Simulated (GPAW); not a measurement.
**NbTe in GPAW: the effect of target pressure**

NbTe:

```
CELL_PARAMETERS angstrom
3.70297 0.00000 0.00000
-1.85149 3.20687 0.00000
0.00000 0.00000 3.69421
ATOMIC_POSITIONS crystal
Te 0.66667 0.33333 0.00000
Nb 0.00000 0.00000 0.50000
```

The cell comes from a database or a generator and needn't be the stable form of this composition.

Alike in all runs:

| Quantity | Value |
| --- | --- |
| Program | GPAW 26.7.0 |
| Task | relaxation of cell and atoms |
| Functional | PBEsol |
| Potentials or basis | PAW data sets generated in the run's folder for this functional |
| Cutoff | 600 eV |
| Basis | pw |
| k mesh | 7 × 7 × 6 |
| Occupations | fermi-dirac, width 0.05 eV |
| Spin | no spin polarisation |

Each run relaxes the cell or the atoms first.

| target pressure | target pressure | relaxed volume (Å³/atom) |
| --- | --- | --- |
| 0 GPa | - | 20.84 |
| 2 GPa | 2 GPa | ? |
| 5 GPa | 5 GPa | 20.10 |
| 10 GPa | 10 GPa | 19.48 |
| 20 GPa | 20 GPa | 18.44 |
| 30 GPa | 30 GPa | 17.51 |

Question: What does the run with target pressure 2 GPa give?

Answer: Relaxed volume 20.52 Å³/atom.

Worked out: In Murnaghan's law V^(-B') rises as a straight line in P. The other rows fit best with B' = 2.4, V0 = 20.82 Å³/atom and B0 = 140 GPa, which gives 20.53 Å³/atom at 2 GPa, against the run's 20.52.

Caveats: the real-space grid changes only in steps as the cell moves; the volume moved by over 15 % at a fixed basis, so the end points are rough (some runs).

Time and hardware: 6 timed runs behind this (PBEsol cell relaxation; inputs of 2 atoms) needed 90 s to 1.7 min of wall time each (median 97 s), on one thread of Arm Neoverse V2. The hosts were shared with other jobs.
